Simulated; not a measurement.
**CHClGa+ (triplet): correlated methods under varied settings**

Aim: run CHClGa+ (triplet) at one geometry under a spread of methods and options, and see what each costs and gives.

Method: the settings change from run to run; program: unnamed code, Gaussian basis.

31 further runs of the same task are left out: 3 for a known fault of the program, 15 that didn't finish, 13 set aside as unsound or not needed.

### Step 1. The geometry

The geometry is a PBE0/def2-TZVP stationary point (not a proven minimum) of the parent state, kept for this charge and spin. No spin-orbit coupling is included. The filled d shell of Ga may be among the frozen orbitals whatever the setting's name suggests; the logs give the count.

4 atoms, charge 1, spin multiplicity 3.

Atoms are counted from 1 here; the program's logs count them from 0.

Bond lengths: C1–Ga2 1.935 Å, Ga2–Cl3 2.137 Å, Ga2–H4 1.551 Å. Angles: C1–Ga2–Cl3 115.5°, C1–Ga2–H4 123.6°, Cl3–Ga2–H4 120.9°.

### Step 2. CISD/cc-pVDZ

File in.yaml:

```yaml
crystal:
  periodic: [false, false, false]
  atoms:
    - {symbol: C, position_ang: [0.000000, -1.191151, 1.729045]}
    - {symbol: Ga, position_ang: [0.000000, 0.296335, 0.491689]}
    - {symbol: Cl, position_ang: [0.000000, -0.229904, -1.579353]}
    - {symbol: H, position_ang: [0.000000, 1.781823, 0.936251]}
basis:
  gaussian: {orbitals: cc-pVDZ}
total_charge: 1
magnetization: {spin_polarized: false, initial_magnetization: 2}
correlation: {active_space: {ras: {orbitals: [6, 2, 36], electrons: 14, max_holes: 2, max_particles: 2}, fixed_orbitals: true}}
scf: {lower_state_search: off}
output: {forces: true}
```

Command:

```console
$ dft run in.yaml --threads 1 --pin off --events-out ev --progress --plain --max-ram 2393MiB
```

The log of the run:

```text
Functional definition: HF
  name "HF"
  cite "Fock, Z. Phys. 61, 126 (1930) doi:10.1007/BF01340294"
  parent pbe
  exchange = exact_x
  correlation = 0
these checks for a lower state are left out or cut short: starts, cluster_reference, orbital_swaps, neighbouring_geometries, increment
693 factors; integrals over basis functions are off by at most 7.2e-4 eV
mean field evaluation 1: about -65867.3822 eV, gradient 2.7e1 eV
mean field evaluation 2: about -65867.4120 eV, gradient 2.7e1 eV
mean field evaluation 4: about -65870.3883 eV, gradient 1.4e1 eV
mean field evaluation 8: about -65871.5853 eV, gradient 9.3e-1 eV
mean field evaluation 16: about -65871.6079 eV, gradient 5.8e-5 eV
mean field -65871.60794695 eV, -2420.7369426709 hartree, gradient 2.0e-6 eV, S^2 2.000000; 0 other end points of the search recorded, 0 dependent functions left out
reference -65871.60794695 eV, -2420.7369426709 hartree; 28, 26 occupied and 36, 38 virtual orbitals, 693 factors
state -65878.46333321 eV, -2420.9888734692 hartree
the calculation of the forces begins
Total energy: -65878.46333321 eV, -2420.9888734692 hartree
Atom 0 at     0.000000    -1.191151     1.729045 Å, force     0.000000    -2.322913     1.832393 eV/Å
Atom 1 at     0.000000     0.296335     0.491689 Å, force    -0.000000     2.935487    -3.095578 eV/Å
Atom 2 at     0.000000    -0.229904    -1.579353 Å, force    -0.000000    -0.365811     0.684561 eV/Å
Atom 3 at     0.000000     1.781823     0.936251 Å, force    -0.000000    -0.246764     0.578624 eV/Å
Dipole moment:     0.000000    -0.333631     1.190443 e Å
Checks for a lower state left out: starts, cluster_reference, orbital_swaps, neighbouring_geometries, increment
```

Wall time 17 s (1 thread of Arm Neoverse V1, shared host).

From the report: 204,058 determinants.

### Step 3. MP2 on UHF/STO-3G

File in.yaml:

```yaml
crystal:
  periodic: [false, false, false]
  atoms:
    - {symbol: C, position_ang: [0.000000, -1.191151, 1.729045]}
    - {symbol: Ga, position_ang: [0.000000, 0.296335, 0.491689]}
    - {symbol: Cl, position_ang: [0.000000, -0.229904, -1.579353]}
    - {symbol: H, position_ang: [0.000000, 1.781823, 0.936251]}
basis:
  gaussian: {orbitals: STO-3G}
total_charge: 1
magnetization: {spin_polarized: true, initial_magnetization: 2}
hamiltonian: {pseudopotentials: {relativity: none}}
correlation: {method: mp2, electrons: all}
accuracy: high
output: {forces: true}
```

The command is unchanged.

The log of the run, shortened:

```text
Functional definition: HF
  name "HF"
  cite "Fock, Z. Phys. 61, 126 (1930) doi:10.1007/BF01340294"
  parent pbe
[...]
528 factors; integrals over basis functions are off by at most 9.7e-9 eV
[...]
mean field -65122.52060085 eV, -2393.2084904513 hartree, gradient 2.6e-8 eV, S^2 2.986966; 11 other end points of the search recorded, 0 dependent functions left out
reference -65122.52060085 eV, -2393.2084904513 hartree; 28, 26 occupied and 5, 7 virtual orbitals, 528 factors
second order -1.50362239 eV of doubles, -0.00000000 eV of singles
[...]
Total energy: -65124.02422323 eV, -2393.2637475548 hartree
Atom 0 at     0.000000    -1.191151     1.729045 Å, force    -0.000000     1.527774    -1.109550 eV/Å
Atom 1 at     0.000000     0.296335     0.491689 Å, force    -0.000000    -1.688869     1.301321 eV/Å
Atom 2 at     0.000000    -0.229904    -1.579353 Å, force     0.000000     0.196751    -0.050456 eV/Å
Atom 3 at     0.000000     1.781823     0.936251 Å, force     0.000000    -0.035655    -0.141315 eV/Å
Dipole moment:     0.000000     0.095466     0.748980 e Å
```

It took 5.5 s on 1 thread of Arm Neoverse V1, shared host.

From the report: ⟨S²⟩ of the determinant 2.987 (pure triplet: 2.00). The determinant is far from a pure spin state, so its energy mixes those of several spin states (harmless only where they are near-degenerate, as at dissociation).

### Step 4. MP2 on ROHF/cc-pVDZ

File in.yaml:

```yaml
crystal:
  periodic: [false, false, false]
  atoms:
    - {symbol: C, position_ang: [0.000000, -1.191151, 1.729045]}
    - {symbol: Ga, position_ang: [0.000000, 0.296335, 0.491689]}
    - {symbol: Cl, position_ang: [0.000000, -0.229904, -1.579353]}
    - {symbol: H, position_ang: [0.000000, 1.781823, 0.936251]}
basis:
  gaussian: {orbitals: cc-pVDZ}
total_charge: 1
magnetization: {spin_polarized: false, initial_magnetization: 2}
correlation: {method: mp2, electrons: outside_noble_gas}
```

The command is unchanged.

The log of the run, shortened:

```text
Functional definition: HF
  name "HF"
  cite "Fock, Z. Phys. 61, 126 (1930) doi:10.1007/BF01340294"
  parent pbe
[...]
693 factors; integrals over basis functions are off by at most 7.2e-4 eV
[...]
mean field -65871.60794695 eV, -2420.7369426709 hartree, gradient 2.0e-6 eV, S^2 2.000000; 14 other end points of the search recorded, 0 dependent functions left out
[...]
20 core orbitals not correlated: weight in the atoms' cores, before any rotation towards them, 0.987 or more for the frozen orbitals, at most 0.012 for the correlated occupied ones
reference -65871.60794695 eV, -2420.7369426709 hartree; 8, 6 occupied and 36, 38 virtual orbitals, 693 factors
second order -6.38332831 eV of doubles, -0.06578715 eV of singles
Total energy: -65878.05706240 eV, -2420.9739432924 hartree
```

It took 14 s on 1 thread of Arm Neoverse V1, shared host.

### Step 5. CCSDT(Q) on UHF/STO-3G

Edit in.yaml of step 4 so:

```diff
@@ -8,5 +8,5 @@
 basis:
-  gaussian: {orbitals: cc-pVDZ}
+  gaussian: {orbitals: STO-3G}
 total_charge: 1
-magnetization: {spin_polarized: false, initial_magnetization: 2}
-correlation: {method: mp2, electrons: outside_noble_gas}
+magnetization: {spin_polarized: true, initial_magnetization: 2}
+correlation: {method: ccsdt_q, electrons: outside_noble_gas}
```

The command is unchanged.

The log of the run, shortened:

```text
Functional definition: HF
  name "HF"
  cite "Fock, Z. Phys. 61, 126 (1930) doi:10.1007/BF01340294"
  parent pbe
[...]
506 factors; integrals over basis functions are off by at most 4.2e-8 eV
[...]
mean field -65122.52060081 eV, -2393.2084904499 hartree, gradient 2.3e-6 eV, S^2 2.986966; 27 other end points of the search recorded, 0 dependent functions left out
determinant -65122.52060081 eV, -2393.2084904499 hartree, with singles and doubles -65124.14411614 eV, -2393.2681535378 hartree
determinant -65122.43280829 eV, -2393.2052641344 hartree, with singles and doubles -65124.04760373 eV, -2393.2646067723 hartree
determinant -65122.28565431 eV, -2393.1998563254 hartree, with singles and doubles -65123.94545729 eV, -2393.2608529598 hartree
determinant -65122.22543059 eV, -2393.1976431442 hartree, with singles and doubles -65124.05070938 eV, -2393.2647209027 hartree
[...]
determinant -65122.28565431 eV, -2393.1998563254 hartree, with singles and doubles -65123.94531252 eV, -2393.2608476396 hartree
determinant -65122.22543059 eV, -2393.1976431442 hartree, with singles and doubles -65124.05038411 eV, -2393.2647089493 hartree
determinant -65122.11357473 eV, -2393.1935325172 hartree, with singles and doubles -65123.92392086 eV, -2393.2600615106 hartree
20 core orbitals not correlated: weight in the atoms' cores, before any rotation towards them, 0.306 or more for the frozen orbitals, at most 0.076 for the correlated occupied ones
reference -65122.52060081 eV, -2393.2084904499 hartree; 8, 6 occupied and 5, 7 virtual orbitals, 506 factors
second order -1.12095052 eV of doubles, -0.00000000 eV of singles
cycle   1  -1.37038513 eV  change   -2.5e-1 eV  update   7.9e-2
[...]
cycle  19  -1.71607764 eV  change    1.3e-6 eV  update   8.1e-7
perturbative correction -0.00216934 eV, -0.0000797216 hartree
Total energy: -65124.23884778 eV, -2393.2716348615 hartree
```

It took 18 s on 1 thread of Arm Neoverse V1, shared host.

From the report: ⟨S²⟩ of the determinant 2.987 (pure triplet: 2.00); correlation -1.7182 eV; T1 0.028; largest double amplitude 0.05. The determinant is far from a pure spin state, so its energy mixes those of several spin states (harmless only where they are near-degenerate, as at dissociation).

### Step 6. MP2 on ROHF/cc-pVDZ

Edit in.yaml of step 5 so:

```diff
@@ -8,5 +8,6 @@
 basis:
-  gaussian: {orbitals: STO-3G}
+  gaussian: {orbitals: cc-pVDZ, point_charges: [{charge: -1.00, position_ang: [3.362, -0.705, -0.114]}]}
 total_charge: 1
-magnetization: {spin_polarized: true, initial_magnetization: 2}
-correlation: {method: ccsdt_q, electrons: outside_noble_gas}
+magnetization: {spin_polarized: false, initial_magnetization: 2}
+correlation: {method: mp2, electrons: outside_noble_gas}
+accuracy: high
```

Launched as before.

The log of the run, shortened:

```text
Functional definition: HF
  name "HF"
  cite "Fock, Z. Phys. 61, 126 (1930) doi:10.1007/BF01340294"
  parent pbe
[...]
1394 factors; integrals over basis functions are off by at most 4.5e-9 eV
[...]
mean field -65875.70601194 eV, -2420.8875437817 hartree, gradient 1.6e-8 eV, S^2 2.000000; 9 other end points of the search recorded, 0 dependent functions left out
[...]
20 core orbitals not correlated: weight in the atoms' cores, before any rotation towards them, 0.986 or more for the frozen orbitals, at most 0.012 for the correlated occupied ones
reference -65875.70601194 eV, -2420.8875437817 hartree; 8, 6 occupied and 36, 38 virtual orbitals, 1394 factors
second order -6.36508794 eV of doubles, -0.06701064 eV of singles
Total energy: -65882.13811053 eV, -2421.1239190448 hartree
```

Wall time 13 s (1 thread of Arm Neoverse V1, shared host).

### Step 7. The runs in one table

Where basis and cores are those of an earlier UCCSDT(Q)/cc-pVDZ run (-65879.5197 eV), and the state is the same kind, the miss against it is given.

```tsv
level	correlated	functions	energy (eV)	from UCCSDT(Q) (meV)	time
CISD/cc-pVDZ	outside noble gas	64	-65878.4633	1056.4	17 s
MP2 on UHF/STO-3G	all	33	-65124.0242		5.5 s
MP2 on ROHF/cc-pVDZ	outside noble gas	64	-65878.0571	1462.6	14 s
CCSDT(Q) on UHF/STO-3G	outside noble gas	33	-65124.2388		18 s
MP2 on ROHF/cc-pVDZ (beside a point charge)	outside noble gas	64	-65882.1381		13 s
```

### Step 8. What came out

| quantity | value |
| --- | --- |
| runs | 5 |
| quickest | MP2 on UHF/STO-3G, 5.5 s |
| slowest | CCSDT(Q) on UHF/STO-3G, 18 s |

What this shows: Total energies in different bases, with other cores or another treatment of relativity can't be set against each other. CCSDT(Q) on UHF/STO-3G took 3 times as long as MP2 on UHF/STO-3G; the jobs differ in more than the method. Among the correlated runs with a miss given, it spans +1056 to +1463 meV.
